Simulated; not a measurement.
# LaBr (R-3m): zero-pressure volume and bulk modulus with BLYP

Aim: take the cell of LaBr (R-3m) to zero pressure with BLYP, then fit an equation of state.

Computed with an electronic-structure code (DFT BLYP, scalar-relativistic, plane waves, PAW, unless a step's input says otherwise).

2 further runs of the same task are left out: 2 set aside as unsound or not needed.

### Step 1. The system as given

It takes space group R-3m (No. 166, trigonal). Conventional cell: a = 4.110 Å, b = 4.110 Å, c = 32.254 Å, α = 90.00°, β = 90.00°, γ = 120.00°. Around Br (site symmetry 3m) lie 3 La at 3.07 Å. Around La (site symmetry 3m) lie 3 Br at 3.07 Å.

As a file:

```cif
data_structure
_symmetry_space_group_name_H-M 'R-3m:H'
_symmetry_Int_Tables_number 166
_cell_length_a 4.1096
_cell_length_b 4.1096
_cell_length_c 32.2536
_cell_angle_alpha 90.000
_cell_angle_beta 90.000
_cell_angle_gamma 120.000
_cell_volume 471.75
loop_
_atom_site_label
_atom_site_type_symbol
_atom_site_symmetry_multiplicity
_atom_site_Wyckoff_symbol
_atom_site_fract_x
_atom_site_fract_y
_atom_site_fract_z
_atom_site_occupancy
Br1 Br 6 c 0.66667 0.33333 0.93986 1
La1 La 6 c 0.00000 0.00000 0.87933 1
```

This cell comes from an earlier session at PBE: 39.312 Å³/atom at 0.01 GPa, on a 6×6×6 mesh, metallic.

### Step 2. At the given cell

Input file input.yaml:

```yaml
crystal:
  lattice:
    - [2.0548064534, 1.186343059, 10.7512035496]
    - [-2.0548064534, 1.186343059, 10.7512035496]
    - [0.0, -2.372686118, 10.7512035496]
  atoms:
    - { symbol: Br, position: [0.6065316197, 0.6065316197, 0.6065316197] }
    - { symbol: Br, position: [0.3934683803, 0.3934683803, 0.3934683803] }
    - { symbol: La, position: [0.8793284283, 0.8793284283, 0.8793284283] }
    - { symbol: La, position: [0.1206715717, 0.1206715717, 0.1206715717] }
basis:
  ecutwfc: 420
  ecutrho_ratio: 4
kpoints:
  mp_grid: { grid: [6, 6, 6] }
hamiltonian:
  xc: blyp
scf:
  occupations: { method: gaussian, width: 0.05 }
output:
  forces: true
  stress: true
  eigenvalues: true
relax:
  f_tol: 0.02
  max_steps: 40
  cell: { stress_tol: 0.2, fix: [volume] }
```

Started as:

```
dft run input.yaml --threads 4 --pin off --max-ram 6144MiB --backend cpu --events-out ev --progress --plain --runs-dir out
```

The log of the run:

```text
Warning: RAYON_NUM_THREADS=4 ignored (pool sized by the plan → 4); use --threads N
basis.fft_grid_basis auto: the FFT boxes are laid along the combinations [[1, 0, -1], [0, 1, -1], [0, 0, 1]] of the cell's own vectors, 4.110, 4.110 and 11.010 Å long. The dense box has 30×30×75 points. Along the cell's own vectors, as sized, it would have 75×75×75, 6.25 times as many. Of the 12 symmetry operations that the crystal satisfies within crystal.symmetry.tolerance (time reversal apart; of a slab, those that keep its plane) the dense box along the cell's own vectors carries 12, and the one as laid loses 8 of those. basis.fft_grid_basis: typed keeps the cell's own vectors: state it where this run's energies or levels are differenced outside the engine with another run's, or held beside a run that keeps those vectors.
Engine: dft, x86_64-unknown-linux-gnu
Pseudopotentials: kind: paw
Pseudopotential: Br, paw, valence charge 7, recommended cutoff 420 eV (normal), Br.paw
Pseudopotential: La, paw, valence charge 11, recommended cutoff 420 eV (normal), La.paw
Functional definition: BLYP
  parameter beta = 0.0042
  parameter a = 0.04918
  parameter b = 0.132
  parameter c = 0.2533
  parameter d = 0.349
  exchange = b88_x(beta = beta)
  correlation = lyp_c(a = a, b = b, c = c, d = d)
Crystal: 4 atoms, lattice volume = 157.250 Å³
Basis set: ecut = 420 eV, 3023 PW (Γ), FFT grids on a1−a3, a2−a3, a3, exchange–correlation on 60×60×150 points (8 copies of the dense FFT grid, shifted against one another)
Bands: 22, of which v1, the nominal top of the filled ones, is band 18 counted from 1 (17 counted from 0)
Symmetry: 12 space group operations
Space group: R-3m (ITA 166), of the structure as read, at distance tolerance 5.4e-5 Å
k-points: 32 of 216
Non-local potential: Br, projectors of the file, l = 0: 2, l = 1: 2, l = 2: 2
Non-local potential: La, projectors of the file, l = 0: 3, l = 1: 2, l = 2: 2, l = 3: 3
PAW form: soft (Blöchl's): semilocal exchange-correlation on the pseudo side does not see the compensation charge
PAW frozen core: Br, regenerated for the run's functional, and the local potential with it (the file was generated under x = pbe(κ = 0.804, μ = 0.2195149727645171), c = pbe(β = 0.06672455060314922))
PAW frozen core: La, regenerated for the run's functional, and the local potential with it (the file was generated under x = pbe(κ = 0.804, μ = 0.2195149727645171), c = pbe(β = 0.06672455060314922))
PAW one-centre angular grid: Br, 110 points (default); XC on 64 Gauss nodes
PAW one-centre angular grid: La, 590 points (default); XC on 64 Gauss nodes
Initial density: superposition of atomic densities (neutral atoms: chi_scale 0, normalization atom), corrected by the library's trained network
Initial wavefunctions: pseudopotential atomic-orbital guess
Functional: x = b88, c = lyp
SCF iter   1: F=—  HF=-18132.571422 eV  |F-HF|=—  |Δ(HF+E_count)|=         —  Δρ=6.99e-3  dr2=1.21e-1  ethr=1.77e-3  ⟨swp⟩=7.4  Hψ=3603  notcnv=0
preconditioner: auto → LDOS  [metal: Δε(μ)=0.035 eV  Ē_g=10.841 eV  σ=0.050 eV  W_gap=0.36  n_scr=30 (ndim 8)  ℏωp=16.7 eV  f_vac=0.101  D(μ)=14.32/eV (n_scr^D=180)  β→1.0]
SCF iter   2: F=—  HF=-18132.555131 eV  |F-HF|=—  |Δ(HF+E_count)|=   1.63e-2  Δρ=3.03e-3  dr2=1.96e-2  ethr=3.36e-4  ⟨swp⟩=4.8  Hψ=2022  notcnv=0
SCF iter   3: F=—  HF=-18132.556119 eV  |F-HF|=—  |Δ(HF+E_count)|=   9.88e-4  Δρ=1.02e-3  dr2=2.76e-3  ethr=5.45e-5  ⟨swp⟩=4.1  Hψ=1582  notcnv=0
SCF iter   4: F=—  HF=-18132.556902 eV  |F-HF|=—  |Δ(HF+E_count)|=   7.82e-4  Δρ=3.31e-4  dr2=4.41e-4  ethr=7.66e-6  ⟨swp⟩=2.8  Hψ=1401  notcnv=0
SCF iter   5: F=—  HF=-18132.557184 eV  |F-HF|=—  |Δ(HF+E_count)|=   2.82e-4  Δρ=1.21e-4  dr2=5.87e-5  ethr=1.22e-6  ⟨swp⟩=2.4  Hψ=1219  notcnv=0
SCF iter   6: F=—  HF=-18132.557263 eV  |F-HF|=—  |Δ(HF+E_count)|=   7.95e-5  Δρ=4.81e-5  dr2=7.00e-6  ethr=1.63e-7  ⟨swp⟩=2.4  Hψ=1173  notcnv=0
SCF iter   7: F=—  HF=-18132.557270 eV  |F-HF|=—  |Δ(HF+E_count)|=   6.66e-6  Δρ=1.79e-5  dr2=1.28e-6  ethr=1.94e-8  ⟨swp⟩=2.1  Hψ=1235  notcnv=0
SCF iter   8: F=-18132.557270 eV  HF=-18132.557270 eV  |F-HF|=2.24e-7  |Δ(HF+E_count)|=   1.76e-7  Δρ=6.29e-6  dr2=8.66e-8  ethr=2.78e-10  ⟨swp⟩=9.1  Hψ=4505  notcnv=0
SCF 1 converged in 8 iterations: F = -18132.557270 eV  dr2 = 8.66e-8
relax step   1: F+E_penalty+E_count = -18132.55727031 eV  Δ(F+E_penalty+E_count) = +0.000e0 eV  max|allowed force component| = 2.192e-1 eV/Å  Δτ_max = 0.0000 Å  P = +1.767 GPa  Ω = 157.250 Å³  fix = [volume]  reactions: volume +1.767 GPa  (8 SCF iters, dr2 threshold 1.00e-7 eV, accepted)
Basis set: ecut = 420 eV, 3017 PW (Γ), FFT grids on a1−a3, a2−a3, a3, exchange–correlation on 60×60×150 points (8 copies of the dense FFT grid, shifted against one another)
Initial density: handed on by an earlier stage of this run
Initial wavefunctions: those handed on with the density
iter 1 solved again at ethr=1.56e-4 eV; its pass at ethr=3.10e-3 eV (dr2=5.62e-2 eV) is discarded
SCF iter   1: F=—  HF=-18132.598278 eV  |F-HF|=—  |Δ(HF+E_count)|=         —  Δρ=3.65e-3  dr2=5.60e-2  ethr=1.56e-4  ⟨swp⟩=1.1  Hψ=5942  notcnv=0
preconditioner: auto → LDOS  [metal: Δε(μ)=0.005 eV  Ē_g=3.988 eV  σ=0.050 eV  W_gap=0.05  n_scr=30 (ndim 8)  ℏωp=11.8 eV  f_vac=0.057  D(μ)=14.60/eV (n_scr^D=180)  β→1.0]
SCF iter   2: F=—  HF=-18132.590388 eV  |F-HF|=—  |Δ(HF+E_count)|=   7.89e-3  Δρ=2.79e-3  dr2=2.82e-2  ethr=1.56e-4  ⟨swp⟩=3.6  Hψ=1222  notcnv=0
SCF iter   3: F=—  HF=-18132.582285 eV  |F-HF|=—  |Δ(HF+E_count)|=   8.10e-3  Δρ=3.85e-4  dr2=4.37e-4  ethr=7.84e-5  ⟨swp⟩=2.1  Hψ=1039  notcnv=0
SCF iter   4: F=—  HF=-18132.582321 eV  |F-HF|=—  |Δ(HF+E_count)|=   3.59e-5  Δρ=1.52e-4  dr2=5.21e-5  ethr=1.21e-6  ⟨swp⟩=2.0  Hψ=1229  notcnv=0
SCF iter   5: F=—  HF=-18132.582395 eV  |F-HF|=—  |Δ(HF+E_count)|=   7.43e-5  Δρ=7.77e-5  dr2=1.31e-5  ethr=1.45e-7  ⟨swp⟩=2.0  Hψ=1283  notcnv=0
SCF iter   6: F=—  HF=-18132.582423 eV  |F-HF|=—  |Δ(HF+E_count)|=   2.74e-5  Δρ=2.83e-5  dr2=1.75e-6  ethr=3.64e-8  ⟨swp⟩=2.0  Hψ=1241  notcnv=0
SCF iter   7: F=-18132.582429 eV  HF=-18132.582429 eV  |F-HF|=3.30e-7  |Δ(HF+E_count)|=   6.45e-6  Δρ=8.27e-6  dr2=2.19e-7  ethr=1.11e-9  ⟨swp⟩=13.2  Hψ=4244  notcnv=0
SCF 2 converged in 7 iterations: F = -18132.582429 eV  dr2 = 2.19e-7
relax step   2: F+E_penalty+E_count = -18132.58242938 eV  Δ(F+E_penalty+E_count) = -2.516e-2 eV  max|allowed force component| = 8.322e-2 eV/Å  Δτ_max = 0.1177 Å  P = +0.834 GPa  Ω = 157.250 Å³  energy of the carried Pulay correction = +3.743e-18 eV  fix = [volume]  reactions: volume +0.834 GPa  (7 SCF iters, dr2 threshold 4.00e-7 eV, accepted)
Basis set: ecut = 420 eV, 3047 PW (Γ), FFT grids on a1−a3, a2−a3, a3, exchange–correlation on 60×60×150 points (8 copies of the dense FFT grid, shifted against one another)
iter 1 solved again at ethr=8.04e-5 eV; its pass at ethr=3.10e-3 eV (dr2=2.89e-2 eV) is discarded
SCF iter   1: F=—  HF=-18132.589863 eV  |F-HF|=—  |Δ(HF+E_count)|=         —  Δρ=2.79e-3  dr2=2.86e-2  ethr=8.04e-5  ⟨swp⟩=3.0  Hψ=6317  notcnv=0  defer=5
preconditioner: auto → LDOS  [metal: Δε(μ)=0.042 eV  Ē_g=4.053 eV  σ=0.050 eV  W_gap=0.43  n_scr=30 (ndim 8)  ℏωp=11.8 eV  f_vac=0.045  D(μ)=14.50/eV (n_scr^D=180)  β→1.0]
SCF iter   2: F=—  HF=-18132.585417 eV  |F-HF|=—  |Δ(HF+E_count)|=   4.45e-3  Δρ=1.84e-3  dr2=1.35e-2  ethr=7.94e-5  ⟨swp⟩=5.8  Hψ=1716  notcnv=0  defer=3
SCF iter   3: F=—  HF=-18132.582641 eV  |F-HF|=—  |Δ(HF+E_count)|=   2.78e-3  Δρ=4.32e-4  dr2=1.43e-3  ethr=3.75e-5  ⟨swp⟩=4.4  Hψ=1571  notcnv=0
SCF iter   4: F=—  HF=-18132.582703 eV  |F-HF|=—  |Δ(HF+E_count)|=   6.23e-5  Δρ=1.91e-4  dr2=3.01e-4  ethr=3.97e-6  ⟨swp⟩=3.0  Hψ=1297  notcnv=0
SCF iter   5: F=—  HF=-18132.582780 eV  |F-HF|=—  |Δ(HF+E_count)|=   7.72e-5  Δρ=6.89e-5  dr2=3.21e-5  ethr=8.37e-7  ⟨swp⟩=2.0  Hψ=974  notcnv=0
SCF iter   6: F=—  HF=-18132.582783 eV  |F-HF|=—  |Δ(HF+E_count)|=   3.10e-6  Δρ=3.94e-5  dr2=4.45e-6  ethr=8.92e-8  ⟨swp⟩=2.2  Hψ=1229  notcnv=0
SCF iter   7: F=—  HF=-18132.582784 eV  |F-HF|=—  |Δ(HF+E_count)|=   5.66e-7  Δρ=1.64e-5  dr2=8.91e-7  ethr=1.24e-8  ⟨swp⟩=2.5  Hψ=1334  notcnv=0
SCF iter   8: F=-18132.582785 eV  HF=-18132.582785 eV  |F-HF|=2.59e-7  |Δ(HF+E_count)|=   1.33e-6  Δρ=7.19e-6  dr2=7.27e-8  ethr=1.11e-9  ⟨swp⟩=14.0  Hψ=4507  notcnv=0
SCF 3 converged in 8 iterations: F = -18132.582785 eV  dr2 = 7.27e-8
relax step   3: F+E_penalty+E_count = -18132.58278529 eV  Δ(F+E_penalty+E_count) = -3.559e-4 eV  max|allowed force component| = 7.575e-2 eV/Å  Δτ_max = 0.0508 Å  P = +0.773 GPa  Ω = 157.250 Å³  energy of the carried Pulay correction = +7.487e-18 eV  fix = [volume]  reactions: volume +0.773 GPa  (8 SCF iters, dr2 threshold 4.00e-7 eV, accepted)
[... 11 lines left out ...]
relax step   4: F+E_penalty+E_count = -18132.58461807 eV  Δ(F+E_penalty+E_count) = -1.833e-3 eV  max|allowed force component| = 5.845e-3 eV/Å  Δτ_max = 0.0282 Å  P = +0.801 GPa  Ω = 157.250 Å³  energy of the carried Pulay correction = +1.123e-17 eV  fix = [volume]  reactions: volume +0.801 GPa  (8 SCF iters, dr2 threshold 3.59e-7 eV, accepted)
Basis set: ecut = 420 eV, 3047 PW (Γ), FFT grids on a1−a3, a2−a3, a3, exchange–correlation on 60×60×144 points (8 copies of the dense FFT grid, shifted against one another)
Initial wavefunctions: pseudopotential atomic-orbital guess (no wavefunctions were taken with the density)
iter 1 solved again at ethr=6.39e-7 eV; its pass at ethr=3.10e-3 eV (dr2=2.30e-4 eV) is discarded
SCF iter   1: F=—  HF=-18132.584627 eV  |F-HF|=—  |Δ(HF+E_count)|=         —  Δρ=1.93e-5  dr2=9.71e-8  ethr=6.39e-7  ⟨swp⟩=4.5  Hψ=5882  notcnv=0
eigensolver tolerance schedule: the retry pair's looser diagonalisation over-reported the residual by 2367.83 of it (diagonalisation noise at 0.95 of the residual, at the tolerance the schedule requests for it); recorded, not acted on — ethr = c·dr2/N_el stays at c = 1.0e-1
preconditioner: auto → LDOS  [metal: Δε(μ)=0.029 eV  Ē_g=4.033 eV  σ=0.050 eV  W_gap=0.31  n_scr=30 (ndim 8)  ℏωp=11.8 eV  f_vac=0.056  D(μ)=14.47/eV (n_scr^D=180)  β→1.0]
SCF iter   2: F=—  HF=-18132.584645 eV  |F-HF|=—  |Δ(HF+E_count)|=   1.79e-5  Δρ=3.90e-6  dr2=3.01e-8  ethr=2.70e-10  ⟨swp⟩=3.8  Hψ=1631  notcnv=0
SCF iter   3: F=—  HF=-18132.584645 eV  |F-HF|=—  |Δ(HF+E_count)|=   1.02e-8  Δρ=2.10e-6  dr2=8.86e-9  ethr=8.37e-11  ⟨swp⟩=2.2  Hψ=1300  notcnv=0
SCF iter   4: F=—  HF=-18132.584645 eV  |F-HF|=—  |Δ(HF+E_count)|=   1.39e-8  Δρ=1.18e-6  dr2=1.82e-9  ethr=2.46e-11  ⟨swp⟩=2.3  Hψ=1200  notcnv=0
SCF iter   5: F=-18132.584645 eV  HF=-18132.584645 eV  |F-HF|=9.97e-10  |Δ(HF+E_count)|=   6.59e-9  Δρ=5.43e-7  dr2=4.60e-10  ethr=1.78e-12  ⟨swp⟩=10.5  Hψ=3584  notcnv=0
SCF 5 converged in 5 iterations: F = -18132.584645 eV  dr2 = 4.60e-10
relax step   5: F+E_penalty+E_count = -18132.58464512 eV  Δ(F+E_penalty+E_count) = -2.704e-5 eV  max|allowed force component| = 5.917e-3 eV/Å  Δτ_max = 0.0000 Å  P = +0.801 GPa  Ω = 157.250 Å³  fix = [volume]  reactions: volume +0.801 GPa  stress off target by 5.85e-2 GPa on what of the cell is left free  SCF on the basis re-selected at this cell (its energy is not comparable with the rows above)  (5 SCF iters)
basis re-selected at this cell: Δ(F+E_penalty+E_count) = -2.704e-5 eV, ΔP = +0.000 GPa vs the last step (what re-selecting the basis moved, of the pressure what is left beyond the Pulay correction that the steps carried, after the strain that the cell walked since its last selection, with what the two solves' SCF thresholds leave and, on support functions, any second-order correction that the steps lacked; it is no measure of the basis error at this ecutwfc). The dense FFT grid was sized anew with the basis: this SCF ran on 30×30×72 points, the steps before it on 30×30×75, so part of this shift can come from that change (see relax.cell in the input reference). This SCF's stress stands 5.85e-2 GPa from its target on what of the cell is left free (relax.cell.stress_tol is 2.00e-1 GPa) and its largest allowed force component is 5.92e-3 eV/Å (relax.f_tol is 2.00e-2 eV/Å): within both
SCF converged after 5 iterations
Free energy (F): -18132.584645 eV
Harris-Foulkes:  -18132.584645 eV  (|F-HF|=9.97e-10)
Internal energy: -18132.566562 eV  (E = F + TS)
E sigma→0 (E₀):  -18132.575604 eV
Entropy (-TS):   -0.018083 eV (-4.521 meV/atom)
Fermi energy:    7.098325 eV
--- Per-component energies (eV) ---
  E_band       = -198.224635
  E_kinetic    = 648.251581
  E_local      = -1536.526774  (includes V_loc(G=0)·N_el)
  E_nonlocal   = 334.544654
  E_hartree    = 497.822085
  E_xc         = -798.174912
  E_vxc        = -488.409722  (∫ρ·V_xc dr)
  E_paw        = -15395.939754  (= ΣΔE_a)
  E_vpaw       = -151.728118  (= ΣTr[D̂ρ^β])
  E_aug_tail   = -0.000001  (compensation charges beyond the density's cutoff)
  E_ewald      = -1882.870818
  E_core_change = 0.327375  (= ΣΔE_core)
  E_smearing   = -0.018083  (= −TS)
  E_closure    = 0.000000  (closes the sum)
  Σ components = -18132.584645   (vs F -18132.584645, Δ=0.00e0)
--- Forces (eV/Å), atoms counted from 1 ---
  atom   1  Br    -0.00000000    -0.00000000    -0.00591734
  atom   2  Br     0.00000000     0.00000000     0.00591734
  atom   3  La     0.00000000    -0.00000000     0.00034753
  atom   4  La     0.00000000     0.00000000    -0.00034753
  max |Σ_I F_I| component: 0.00e0 eV/Å
--- Stress (GPa, compression-positive) ---
        0.830724       0.000000      -0.000000
        0.000000       0.830724       0.000000
       -0.000000       0.000000       0.742935
  P = ⅓ Tr σ = 0.8015 GPa (8.015 kbar)
--- Band table (eV; the first three rows and the last of 32) ---
  k-point 0: bands = ["-26.3836", "-26.3197", "-10.5148", "-10.1651", "-9.8338", "-9.8338", "-9.7488", "-9.7488", "-8.6062", "-8.4099", "2.2576", "2.9447", "3.4425", "3.4425", "3.5220", "3.5220", "5.8525", "6.5941", "8.0520", "8.0734", "8.0734", "8.1624"]
  k-point 1: bands = ["-26.3707", "-26.3143", "-10.4332", "-10.2366", "-9.9450", "-9.8675", "-9.8200", "-9.7664", "-8.5467", "-8.4305", "2.4157", "3.0199", "3.0819", "3.1957", "3.3915", "3.4711", "6.2039", "6.6507", "7.4740", "8.0949", "8.1353", "8.1608"]
  k-point 2: bands = ["-26.3426", "-26.3057", "-10.4238", "-10.2776", "-10.1733", "-9.9307", "-9.8188", "-9.8044", "-8.5249", "-8.4510", "2.4180", "2.5526", "2.9229", "3.0801", "3.2828", "3.3613", "6.4313", "6.8483", "7.1615", "7.8972", "8.1518", "8.1853"]
  k-point 31: bands = ["-26.3836", "-26.3197", "-10.5057", "-10.1802", "-9.8338", "-9.8338", "-9.7488", "-9.7488", "-8.5362", "-8.4744", "2.3720", "2.7796", "3.4689", "3.4689", "3.4944", "3.4944", "6.1066", "6.4293", "8.0552", "8.0739", "8.0739", "8.1635"]
--- Relaxed structure (4 steps of the walk, 4 accepted, 1 SCFs on fresh bases) ---
  F+E_penalty+E_count = -18132.58464512 eV   max|allowed force component| = 5.917e-3 eV/Å   (the final SCF, on the basis selected at the relaxed cell)
  cell:  # Å, volume = 157.2496 Å³
    - [2.0824272563508095, 1.202289937021954, 10.467892339202097]
    - [-2.0824272563508095, 1.202289937021954, 10.467892339202097]
    - [6.710087194647777e-32, -2.404579874043908, 10.467892339202097]
  atoms:
    - { symbol: Br, position: [0.6108793074597477, 0.6108793074597477, 0.6108793074597477] }
    - { symbol: Br, position: [0.38912069254025233, 0.38912069254025233, 0.38912069254025233] }
    - { symbol: La, position: [0.8813026749282935, 0.8813026749282935, 0.8813026749282935] }
    - { symbol: La, position: [0.11869732507170652, 0.11869732507170652, 0.11869732507170652] }
```

It took 37 s on 4 threads of Intel Xeon at 2.50GHz (Skylake/Cascade Lake), shared host; peak memory 0.56 GiB.

How the relaxation went:

```csv
step,energy from step 1 (meV/atom),largest force component (eV/Å),pressure (GPa),volume (Å³/atom)
1,0.0,0.219,1.77,39.312
2,-6.3,0.083,0.83,39.312
3,-6.4,0.076,0.77,39.312
4,-6.8,0.006,0.80,39.312
5,-6.8,0.006,0.80,39.312
```

Step 1 is the start. Step 5 repeats the geometry before it on a plane-wave basis chosen anew for the final cell, which leaves the energy as it was. The run keeps the 12 symmetry operations that it found, so it can't reach a distortion that breaks them.

Read off: volume 39.312 Å³/atom, pressure 0.80 GPa, a metal on this mesh.

### Step 3. Stepping to 39.522 Å³/atom

Input file input.yaml:

```yaml
crystal:
  lattice:
    - [2.086129526, 1.2044274434, 10.4865028138]
    - [-2.086129526, 1.2044274434, 10.4865028138]
    - [0.0, -2.4088548867, 10.4865028138]
  atoms:
    - { symbol: Br, position: [0.6108793075, 0.6108793075, 0.6108793075] }
    - { symbol: Br, position: [0.3891206925, 0.3891206925, 0.3891206925] }
    - { symbol: La, position: [0.8813026749, 0.8813026749, 0.8813026749] }
    - { symbol: La, position: [0.1186973251, 0.1186973251, 0.1186973251] }
basis:
  ecutwfc: 420
  ecutrho_ratio: 4
kpoints:
  mp_grid: { grid: [6, 6, 6] }
hamiltonian:
  xc: blyp
scf:
  occupations: { method: gaussian, width: 0.05 }
output:
  forces: true
  stress: true
  eigenvalues: true
relax:
  f_tol: 0.01
  max_steps: 40
  cell: { stress_tol: 0.1, fix: [volume] }
```

Started as:

```
dft run input.yaml --threads 4 --pin off --max-ram 6144MiB --backend cpu --events-out ev --progress --plain --runs-dir out
```

The log of the run (excerpt; [...] marks lines left out):

```text
Warning: RAYON_NUM_THREADS=4 ignored (pool sized by the plan → 4); use --threads N
[...]
[... 4 set-up lines as earlier in the session ...]
[...]
Crystal: 4 atoms, lattice volume = 158.090 Å³
[...]
    - [2.086015330221024, 1.2043615124534646, 10.487650980650681]
    - [-2.086015330221024, 1.2043615124534646, 10.487650980650681]
    - [1.036447712481904e-33, -2.4087230248569234, 10.487650980656424]
  atoms:
    - { symbol: Br, position: [0.6105097155459548, 0.6105097155459548, 0.6105097155459548] }
    - { symbol: Br, position: [0.389490284454045, 0.389490284454045, 0.38949028445404493] }
    - { symbol: La, position: [0.8812164255597185, 0.8812164255597185, 0.8812164255597186] }
    - { symbol: La, position: [0.11878357444028141, 0.11878357444028141, 0.11878357444028141] }
```

It took 20 s on 4 threads of Intel Xeon at 2.50GHz (Skylake/Cascade Lake), shared host; peak memory 0.56 GiB.

How the relaxation went:

```
step  energy from step 1 (meV/atom)  largest force component (eV/Å)  pressure (GPa)  volume (Å³/atom)
   1                            0.0                           0.031            0.66            39.522
   2                           -0.1                           0.009            0.75            39.522
   3                           -0.1                           0.009            0.75            39.522
```

Step 1 is the start. Step 3 repeats the geometry before it on a plane-wave basis chosen anew for the final cell, which leaves the energy as it was. The run keeps the 12 symmetry operations that it found, so it can't reach a distortion that breaks them.

Result: volume 39.522 Å³/atom, pressure 0.75 GPa, a metal on this mesh.

(Part 1 of 4 ends here.)
